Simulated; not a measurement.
**C2H3FSi: a spread of methods and bases**

Aim: run C2H3FSi under a spread of inputs, and see what each costs and gives.

The runs use an electronic-structure code, Gaussian basis; the settings change from run to run.

### Step 1. The relaxed structure

The structure was relaxed beforehand with PBE0-D4 in a triple-zeta def2 set.

7 atoms, charge 0, spin multiplicity 1.

Atoms are counted from 1 here; the program's logs count them from 0.

Bond lengths: F1–C2 1.267 Å, C2–C3 1.203 Å, C3–Si4 1.816 Å, Si4–H5 1.483 Å, Si4–H6 1.483 Å, Si4–H7 1.483 Å. Angles: F1–C2–C3 179.9°, C2–C3–Si4 179.9°, C3–Si4–H5 109.5°, C3–Si4–H6 109.5°, C3–Si4–H7 109.4°, H5–Si4–H6 109.5°, H5–Si4–H7 109.5°, H6–Si4–H7 109.5°.

### Step 2. LC-wPBE/def2-TZVP

This run has charge -1, multiplicity 2, restricted open-shell orbitals.

Input file in.yaml:

```yaml
crystal:
  periodic: [false, false, false]
  atoms:
    - {symbol: F, position_ang: [1.794672, -2.320109, 1.288820]}
    - {symbol: C, position_ang: [1.086379, -1.404167, 0.774948]}
    - {symbol: C, position_ang: [0.412611, -0.535084, 0.286915]}
    - {symbol: Si, position_ang: [-0.601281, 0.779601, -0.448972]}
    - {symbol: H, position_ang: [-1.519599, 0.191267, -1.454454]}
    - {symbol: H, position_ang: [-1.392727, 1.446431, 0.613759]}
    - {symbol: H, position_ang: [0.281145, 1.774160, -1.106716]}
basis:
  gaussian: {orbitals: def2-TZVP}
total_charge: -1
magnetization: {spin_polarized: false, initial_magnetization: 1}
hamiltonian: {xc: {name: LC-wPBE}}
output: {forces: true}
```

The run is started by

```sh
dft run in.yaml --threads 2 --pin off --events-out ev --progress --plain --max-ram 4352MiB
```

Log (excerpt; [...] marks lines left out):

```text
Functional definition: LC-wPBE
  name "LC-wPBE"
  cite "Vydrov & Scuseria, J. Chem. Phys. 125, 234109 (2006) doi:10.1063/1.2409292"
  cite "Heyd & Scuseria, J. Chem. Phys. 120, 7274 (2004) doi:10.1063/1.1668634"
  cite "Ernzerhof & Perdew, J. Chem. Phys. 109, 3313 (1998) doi:10.1063/1.476928"
  cite "Perdew, Burke & Ernzerhof, Phys. Rev. Lett. 77, 3865 (1996) doi:10.1103/PhysRevLett.77.3865"
  parent pbe
[...]
900 factors; their error is unknown
295 factors; integrals over basis functions are off by at most 1.9e-5 eV
[...]
mean field -12708.89474552 eV, -467.0432674996 hartree, gradient 1.1e-8 eV, S^2 0.750000; 13 other end points of the search recorded, 0 dependent functions left out
[...]
reference -12708.89474553 eV, -467.0432674998 hartree; 20, 19 occupied and 128, 129 virtual orbitals, 900 factors
Total energy: -12708.89474553 eV, -467.0432674998 hartree
Atom 0 at     1.794672    -2.320109     1.288820 Å, force     1.633518    -2.147534     1.198833 eV/Å
Atom 1 at     1.086379    -1.404167     0.774948 Å, force     0.303055    -0.120969     0.222087 eV/Å
Atom 2 at     0.412611    -0.535084     0.286915 Å, force    -2.444710     2.512079    -1.864515 eV/Å
Atom 3 at    -0.601281     0.779601    -0.448972 Å, force     1.019407    -2.738260     0.544840 eV/Å
Atom 4 at    -1.519599     0.191267    -1.454454 Å, force    -0.146328     0.055471    -0.162684 eV/Å
Atom 5 at    -1.392727     1.446431     0.613759 Å, force    -0.318565     1.184435     0.185595 eV/Å
Atom 6 at     0.281145     1.774160    -1.106716 Å, force    -0.046377     1.254778    -0.124157 eV/Å
Dipole moment:     0.369994    -0.373792     0.282356 e Å
```

Run time: 67 s. Hardware: 2 threads of Arm Neoverse V1, shared host.

Largest force 3.970 eV/Å.

### Step 3. wPBEh/def2-mTZVPP

This run has a point charge of 2.00 e beside it, the search for lower states set to light.

in.yaml, as its differences from that of step 2:

```diff
@@ -11,6 +11,4 @@
 basis:
-  gaussian: {orbitals: def2-TZVP}
-total_charge: -1
-magnetization: {spin_polarized: false, initial_magnetization: 1}
-hamiltonian: {xc: {name: LC-wPBE}}
-output: {forces: true}
+  gaussian: {orbitals: def2-mTZVPP, point_charges: [{charge: 2.00, position_ang: [4.787, 0.848, -0.642]}]}
+hamiltonian: {xc: {name: wPBEh}}
+scf: {lower_state_search: light}
```

Same command.

Log (excerpt; [...] marks lines left out):

```text
Functional definition: wPBEh
  name "wPBEh"
  cite "Heyd, Scuseria & Ernzerhof, J. Chem. Phys. 118, 8207 (2003) doi:10.1063/1.1564060"
  cite "Krukau, Vydrov, Izmaylov & Scuseria, J. Chem. Phys. 125, 224106 (2006) doi:10.1063/1.2404663"
  cite "Heyd & Scuseria, J. Chem. Phys. 120, 7274 (2004) doi:10.1063/1.1668634"
  cite "Ernzerhof & Perdew, J. Chem. Phys. 109, 3313 (1998) doi:10.1063/1.476928"
  cite "Perdew, Burke & Ernzerhof, Phys. Rev. Lett. 77, 3865 (1996) doi:10.1103/PhysRevLett.77.3865"
  parent pbe
[...]
963 factors; their error is unknown
80 factors; integrals over basis functions are off by at most 1.1e-6 eV
[...]
mean field -12709.16846848 eV, -467.0533266329 hartree, gradient 1.9e-5 eV, S^2 0.000000; 0 other end points of the search recorded, 0 dependent functions left out
reference -12709.16850549 eV, -467.0533279931 hartree; 19, 19 occupied and 85, 85 virtual orbitals, 963 factors
Total energy: -12709.16850549 eV, -467.0533279931 hartree
```

It took 1.4 s on 2 threads of Arm Neoverse V1, shared host.

### Step 4. r2SCAN0/def2-SVP

This run has multiplicity 3, restricted open-shell orbitals, relativity set to scalar.

in.yaml, as its differences from that of step 3:

```diff
@@ -11,4 +11,4 @@
 basis:
-  gaussian: {orbitals: def2-mTZVPP, point_charges: [{charge: 2.00, position_ang: [4.787, 0.848, -0.642]}]}
-hamiltonian: {xc: {name: wPBEh}}
-scf: {lower_state_search: light}
+  gaussian: {orbitals: def2-SVP}
+magnetization: {spin_polarized: false, initial_magnetization: 2}
+hamiltonian: {xc: {name: r2SCAN0}, pseudopotentials: {relativity: scalar}}
```

The command is unchanged.

Log (excerpt; [...] marks lines left out):

```text
Functional definition: r2SCAN0
  name "r2SCAN0"
  cite "Bursch, Neugebauer, Ehlert & Grimme, J. Chem. Phys. 156, 134105 (2022) doi:10.1063/5.0086040"
  cite "Furness, Kaplan, Ning, Perdew & Sun, J. Phys. Chem. Lett. 11, 8208 (2020) doi:10.1021/acs.jpclett.0c02405"
  cite "Furness, Kaplan, Ning, Perdew & Sun, J. Phys. Chem. Lett. 11, 9248 (2020) doi:10.1021/acs.jpclett.0c03077"
  parent r2scan
[...]
741 factors; integrals over basis functions are off by at most 1.2e-3 eV
[...]
mean field -12716.58641170 eV, -467.3259310181 hartree, gradient 6.9e-6 eV, S^2 2.000000; 5 other end points of the search recorded, 0 dependent functions left out
reference -12716.58641884 eV, -467.3259312805 hartree; 20, 18 occupied and 55, 57 virtual orbitals, 741 factors
Total energy: -12716.58641884 eV, -467.3259312805 hartree
Relativity: scalar
```

It took 37 s on 2 threads of Arm Neoverse V1, shared host.

### Step 5. MP2/6-31++G**

Set apart from the defaults: charge +1, multiplicity 2, correlated electrons set to all.

in.yaml, as its differences from that of step 4:

```diff
@@ -11,4 +11,6 @@
 basis:
-  gaussian: {orbitals: def2-SVP}
-magnetization: {spin_polarized: false, initial_magnetization: 2}
-hamiltonian: {xc: {name: r2SCAN0}, pseudopotentials: {relativity: scalar}}
+  gaussian: {orbitals: "6-31++G**"}
+total_charge: 1
+magnetization: {spin_polarized: true, initial_magnetization: 1}
+hamiltonian: {xc: {name: HF}}
+correlation: {method: mp2, electrons: all}
```

The command is unchanged.

Log (excerpt; [...] marks lines left out):

```text
Functional definition: HF
  name "HF"
  cite "Fock, Z. Phys. 61, 126 (1930) doi:10.1007/BF01340294"
  parent pbe
[...]
849 factors; integrals over basis functions are off by at most 6.6e-4 eV
[...]
mean field -12664.12282123 eV, -465.3979296296 hartree, gradient 1.1e-10 eV, S^2 0.754649; 7 other end points of the search recorded, 0 dependent functions left out
reference -12664.12282123 eV, -465.3979296296 hartree; 19, 18 occupied and 79, 80 virtual orbitals, 849 factors
second order -13.65850672 eV of doubles, -0.00000000 eV of singles
Total energy: -12677.78132795 eV, -465.8998704935 hartree
```

Wall time 23 s (2 threads of Arm Neoverse V1, shared host).

⟨S²⟩ 0.755.

### Step 6. B97M-V/def2-mTZVP

Set apart from the defaults: the search for lower states set to full.

in.yaml, as its differences from that of step 5:

```diff
@@ -11,6 +11,4 @@
 basis:
-  gaussian: {orbitals: "6-31++G**"}
-total_charge: 1
-magnetization: {spin_polarized: true, initial_magnetization: 1}
-hamiltonian: {xc: {name: HF}}
-correlation: {method: mp2, electrons: all}
+  gaussian: {orbitals: def2-mTZVP}
+hamiltonian: {xc: {name: B97M-V}}
+scf: {lower_state_search: full}
```

The command is unchanged.

Log (excerpt; [...] marks lines left out):

```text
Functional definition: B97M-V
  name "B97M-V"
  cite "Mardirossian & Head-Gordon, J. Chem. Phys. 142, 074111 (2015) doi:10.1063/1.4907719"
  cite "Becke, J. Chem. Phys. 107, 8554 (1997) doi:10.1063/1.475007"
  cite "Vydrov & Van Voorhis, J. Chem. Phys. 133, 244103 (2010) doi:10.1063/1.3521275"
  # Of w^i u^j: cxij and so on, Table III.
[...]
  gx(w, u) = cx00 + cx01*u + cx02*u^2 + (cx10 + cx11*u)*w
  gss(w, u) = css00 + css02*u^2 + css10*w + (css32*w^3 + css42*w^4)*u^2
  gos(w, u) = cos00 + cos01*u + cos03*u^3 + cos10*w + cos32*w^3*u^2
[...]
      + integral(e_c_pw_mod_opposite_spin*gos(b97_w_opposite, b97_u_opposite)) + vv10(b, c)
857 factors; their error is unknown
[...]
mean field -12713.47329417 eV, -467.2115260590 hartree, gradient 3.9e-5 eV, S^2 0.000000; 0 other end points of the search recorded, 0 dependent functions left out
reference -12713.47334855 eV, -467.2115280575 hartree; 19, 19 occupied and 69, 69 virtual orbitals, 857 factors
Total energy: -12713.47334855 eV, -467.2115280575 hartree
```

It took 4 s on 2 threads of Arm Neoverse V1, shared host.

### Step 7. HSE06/x2c-TZVPPall

Options: charge -1, multiplicity 2, finite nuclei, D4 dispersion.

in.yaml, as its differences from that of step 6:

```diff
@@ -11,4 +11,6 @@
 basis:
-  gaussian: {orbitals: def2-mTZVP}
-hamiltonian: {xc: {name: B97M-V}}
-scf: {lower_state_search: full}
+  gaussian: {orbitals: x2c-TZVPPall, nuclear_model: gaussian}
+total_charge: -1
+magnetization: {spin_polarized: true, initial_magnetization: 1}
+hamiltonian: {xc: {name: HSE06}, dispersion: d4}
+output: {forces: true}
```

The command is unchanged.

Log (excerpt; [...] marks lines left out):

```text
Functional definition: HSE06
  name "HSE06"
  cite "Heyd, Scuseria & Ernzerhof, J. Chem. Phys. 118, 8207 (2003) doi:10.1063/1.1564060"
  cite "Krukau, Vydrov, Izmaylov & Scuseria, J. Chem. Phys. 125, 224106 (2006) doi:10.1063/1.2404663"
  cite "Heyd & Scuseria, J. Chem. Phys. 120, 7274 (2004) doi:10.1063/1.1668634"
  cite "Ernzerhof & Perdew, J. Chem. Phys. 109, 3313 (1998) doi:10.1063/1.476928"
  cite "Perdew, Burke & Ernzerhof, Phys. Rev. Lett. 77, 3865 (1996) doi:10.1103/PhysRevLett.77.3865"
  parent pbe
[...]
  # The whole range is PBE's own exchange, as in plane waves. The composition of these papers is wPBEh.
[...]
995 factors; their error is unknown
83 factors; integrals over basis functions are off by at most 1.9e-6 eV
[...]
mean field -12725.52132423 eV, -467.6542829974 hartree, gradient 7.4e-7 eV, S^2 0.754559; 8 other end points of the search recorded, 0 dependent functions left out
[...]
reference -12725.52136576 eV, -467.6542845235 hartree; 20, 19 occupied and 157, 158 virtual orbitals, 995 factors
Total energy: -12725.63165680 eV, -467.6583376446 hartree
Relativity: scalar
Atom 0 at     1.794672    -2.320109     1.288820 Å, force     0.313946    -2.261672     1.352384 eV/Å
Atom 1 at     1.086379    -1.404167     0.774948 Å, force     1.793519     1.144776    -0.798983 eV/Å
Atom 2 at     0.412611    -0.535084     0.286915 Å, force    -1.270830     1.190737    -0.645369 eV/Å
Atom 3 at    -0.601281     0.779601    -0.448972 Å, force    -1.445794    -0.613635     0.458927 eV/Å
Atom 4 at    -1.519599     0.191267    -1.454454 Å, force    -0.140238     0.101799    -0.187347 eV/Å
Atom 5 at    -1.392727     1.446431     0.613759 Å, force    -0.128067     0.216659     0.010623 eV/Å
Atom 6 at     0.281145     1.774160    -1.106716 Å, force     0.877464     0.221336    -0.190236 eV/Å
Dipole moment:     0.654070    -0.687340     0.377861 e Å
```

Run time: 56 s. Hardware: 2 threads of Arm Neoverse V1, shared host; peak memory 0.68 GiB.

Largest force 2.654 eV/Å, ⟨S²⟩ 0.755.

### Step 8. HSE06/def2-SVPD

Options: a grid of angular degree 11.

in.yaml, as its differences from that of step 7:

```diff
@@ -11,6 +11,4 @@
 basis:
-  gaussian: {orbitals: x2c-TZVPPall, nuclear_model: gaussian}
-total_charge: -1
-magnetization: {spin_polarized: true, initial_magnetization: 1}
-hamiltonian: {xc: {name: HSE06}, dispersion: d4}
+  gaussian: {orbitals: def2-SVPD, final_grid: {core_spheres: 5, valence_spheres: 4, degree: 11}}
+hamiltonian: {xc: {name: HSE06}}
 output: {forces: true}
```

Same command.

Log (excerpt; [...] marks lines left out):

```text
Functional definition: HSE06
  name "HSE06"
  cite "Heyd, Scuseria & Ernzerhof, J. Chem. Phys. 118, 8207 (2003) doi:10.1063/1.1564060"
  cite "Krukau, Vydrov, Izmaylov & Scuseria, J. Chem. Phys. 125, 224106 (2006) doi:10.1063/1.2404663"
  cite "Heyd & Scuseria, J. Chem. Phys. 120, 7274 (2004) doi:10.1063/1.1668634"
  cite "Ernzerhof & Perdew, J. Chem. Phys. 109, 3313 (1998) doi:10.1063/1.476928"
  cite "Perdew, Burke & Ernzerhof, Phys. Rev. Lett. 77, 3865 (1996) doi:10.1103/PhysRevLett.77.3865"
  parent pbe
[...]
  # The whole range is PBE's own exchange, as in plane waves. The composition of these papers is wPBEh.
[...]
960 factors; their error is unknown
127 factors; integrals over basis functions are off by at most 1.1e-6 eV
[...]
mean field -12699.77424432 eV, -466.7080952626 hartree, gradient 6.0e-5 eV, S^2 0.000000; 0 other end points of the search recorded, 0 dependent functions left out
[...]
reference -12699.77429693 eV, -466.7080971962 hartree; 19, 19 occupied and 92, 92 virtual orbitals, 960 factors
Total energy: -12699.77429693 eV, -466.7080971962 hartree
Atom 0 at     1.794672    -2.320109     1.288820 Å, force     0.137598    -0.172960     0.099195 eV/Å
Atom 1 at     1.086379    -1.404167     0.774948 Å, force     0.552720    -0.721006     0.403555 eV/Å
Atom 2 at     0.412611    -0.535084     0.286915 Å, force    -0.544331     0.705740    -0.397641 eV/Å
Atom 3 at    -0.601281     0.779601    -0.448972 Å, force    -0.087778     0.077267    -0.069777 eV/Å
Atom 4 at    -1.519599     0.191267    -1.454454 Å, force    -0.070356    -0.045812    -0.077098 eV/Å
Atom 5 at    -1.392727     1.446431     0.613759 Å, force    -0.062112     0.065000     0.090986 eV/Å
Atom 6 at     0.281145     1.774160    -1.106716 Å, force     0.074261     0.091771    -0.049221 eV/Å
Dipole moment:    -0.012899     0.016851    -0.009545 e Å
```

Wall time 1.2 s (2 threads of Arm Neoverse V1, shared host).

Largest force 0.994 eV/Å, dipole 0.11 D.

### Step 9. B2GP-PLYP/def2-SVPD

Options: atoms shaken by 0.08 Å.

Input file in.yaml:

```yaml
crystal:
  periodic: [false, false, false]
  atoms:
    - {symbol: F, position_ang: [1.839896, -2.277307, 1.239902]}
    - {symbol: C, position_ang: [1.047796, -1.343712, 0.836632]}
    - {symbol: C, position_ang: [0.262025, -0.504026, 0.305899]}
    - {symbol: Si, position_ang: [-0.646104, 0.630834, -0.386222]}
    - {symbol: H, position_ang: [-1.405749, 0.234848, -1.485338]}
    - {symbol: H, position_ang: [-1.455422, 1.528803, 0.607389]}
    - {symbol: H, position_ang: [0.390635, 1.838306, -1.137035]}
basis:
  gaussian: {orbitals: def2-SVPD}
hamiltonian: {xc: {name: B2GP-PLYP}}
output: {forces: true}
```

Same command.

Log (excerpt; [...] marks lines left out):

```text
Functional definition: B2GP-PLYP
  name "B2GP-PLYP"
  cite "Karton, Tarnopolsky, Lamère, Schatz & Martin, J. Phys. Chem. A 112, 12868 (2008) doi:10.1021/jp801805p"
  cite "Becke, Phys. Rev. A 38, 3098 (1988) doi:10.1103/PhysRevA.38.3098"
  cite "Lee, Yang & Parr, Phys. Rev. B 37, 785 (1988) doi:10.1103/PhysRevB.37.785"
[...]
1094 factors; integrals over basis functions are off by at most 9.7e-4 eV
[...]
mean field -12690.77183866 eV, -466.3772629567 hartree, gradient 9.8e-6 eV, S^2 0.000000; 0 other end points of the search recorded, 0 dependent functions left out
8 core orbitals not correlated: weight in the atoms' cores, before any rotation towards them, 1.000 or more for the frozen orbitals, at most 0.000 for the correlated occupied ones
reference -12690.77197574 eV, -466.3772679942 hartree; 11, 11 occupied and 92, 92 virtual orbitals, 1094 factors
second order -18.20254437 eV of doubles, -0.00000000 eV of singles
[...]
Total energy: -12697.32489171 eV, -466.6180832145 hartree
Atom 0 at     1.839896    -2.277307     1.239902 Å, force    -0.623623     0.829376    -0.136219 eV/Å
Atom 1 at     1.047796    -1.343712     0.836632 Å, force    -1.867927     1.674088    -1.627307 eV/Å
Atom 2 at     0.262025    -0.504026     0.305899 Å, force     6.819891    -8.177834     5.141133 eV/Å
Atom 3 at    -0.646104     0.630834    -0.386222 Å, force    -2.078628     9.380972    -2.524089 eV/Å
Atom 4 at    -1.405749     0.234848    -1.485338 Å, force    -1.292773    -0.844593    -1.322640 eV/Å
Atom 5 at    -1.455422     1.528803     0.607389 Å, force     0.482422    -0.988015    -0.724825 eV/Å
Atom 6 at     0.390635     1.838306    -1.137035 Å, force    -1.439362    -1.873994     1.193947 eV/Å
Dipole moment:     0.018667    -0.279291     0.122542 e Å
```

Wall time 6.5 s (2 threads of Arm Neoverse V1, shared host).

Largest force 11.825 eV/Å, dipole 1.47 D.

### Step 10. wB97/cc-pVDZ

Set apart from the defaults: finite nuclei, a point charge of -1.00 e beside it.

Input file in.yaml:

```yaml
crystal:
  periodic: [false, false, false]
  atoms:
    - {symbol: F, position_ang: [1.794672, -2.320109, 1.288820]}
    - {symbol: C, position_ang: [1.086379, -1.404167, 0.774948]}
    - {symbol: C, position_ang: [0.412611, -0.535084, 0.286915]}
    - {symbol: Si, position_ang: [-0.601281, 0.779601, -0.448972]}
    - {symbol: H, position_ang: [-1.519599, 0.191267, -1.454454]}
    - {symbol: H, position_ang: [-1.392727, 1.446431, 0.613759]}
    - {symbol: H, position_ang: [0.281145, 1.774160, -1.106716]}
basis:
  gaussian: {orbitals: cc-pVDZ, nuclear_model: gaussian, point_charges: [{charge: -1.00, position_ang: [6.006, 0.029, -0.065]}]}
hamiltonian: {xc: {name: wB97}}
```

Same command.

Log (excerpt; [...] marks lines left out):

```text
Functional definition: wB97
  name "wB97"
  cite "Chai & Head-Gordon, J. Chem. Phys. 128, 084106 (2008) doi:10.1063/1.2834918"
  cite "Becke, J. Chem. Phys. 107, 8554 (1997) doi:10.1063/1.475007"
[...]
  # The coefficients of nought are those of the uniform gas.
[...]
      + integral(e_c_pw_opposite_spin*poly(b97_u_opposite, 1, cos1, cos2, cos3, cos4))
908 factors; their error is unknown
275 factors; integrals over basis functions are off by at most 1.9e-5 eV
[...]
mean field -12713.45485330 eV, -467.2108483697 hartree, gradient 5.0e-5 eV, S^2 0.000000; 0 other end points of the search recorded, 0 dependent functions left out
reference -12713.45484538 eV, -467.2108480783 hartree; 19, 19 occupied and 56, 56 virtual orbitals, 908 factors
Total energy: -12713.45484538 eV, -467.2108480783 hartree
```

Wall time 2.3 s (2 threads of Arm Neoverse V1, shared host).

### Step 11. The runs in one table

| level | charge | multiplicity | geometry | functions | energy (eV) | time |
| --- | --- | --- | --- | --- | --- | --- |
| LC-wPBE/def2-TZVP | -1 | 2 | relaxed | 148 | -12708.895 | 67 s |
| wPBEh/def2-mTZVPP | 0 | 1 | relaxed, point charge | 104 | -12709.169 | 1.4 s |
| r2SCAN0/def2-SVP | 0 | 3 | relaxed | 75 | -12716.586 | 37 s |
| MP2/6-31++G** | 1 | 2 | relaxed | 98 | -12677.781 | 23 s |
| B97M-V/def2-mTZVP | 0 | 1 | relaxed | 88 | -12713.473 | 4 s |
| HSE06/x2c-TZVPPall | -1 | 2 | relaxed | 177 | -12725.632 | 56 s |
| HSE06/def2-SVPD | 0 | 1 | relaxed | 111 | -12699.774 | 1.2 s |
| B2GP-PLYP/def2-SVPD | 0 | 1 | shaken | 111 | -12697.325 | 6.5 s |
| wB97/cc-pVDZ | 0 | 1 | relaxed, point charge | 75 | -12713.455 | 2.3 s |

### Step 12. Summary of results

```
                                         quantity                    value
                                             runs                        9
                                         quickest   HSE06/def2-SVPD, 1.2 s
                                          slowest  LC-wPBE/def2-TZVP, 67 s
spread of total energies, same state and geometry                  13.7 eV
```

What this shows: LC-wPBE/def2-TZVP took 55 times as long as HSE06/def2-SVPD. The jobs differ in tasks and options as well as level. At the PBE0-D4/def2-TZVP geometry and in the same state, runs without warnings or point charges leave forces up to 0.99 eV/Å (HSE06/def2-SVPD), against 11.8 eV/Å where the atoms were moved.
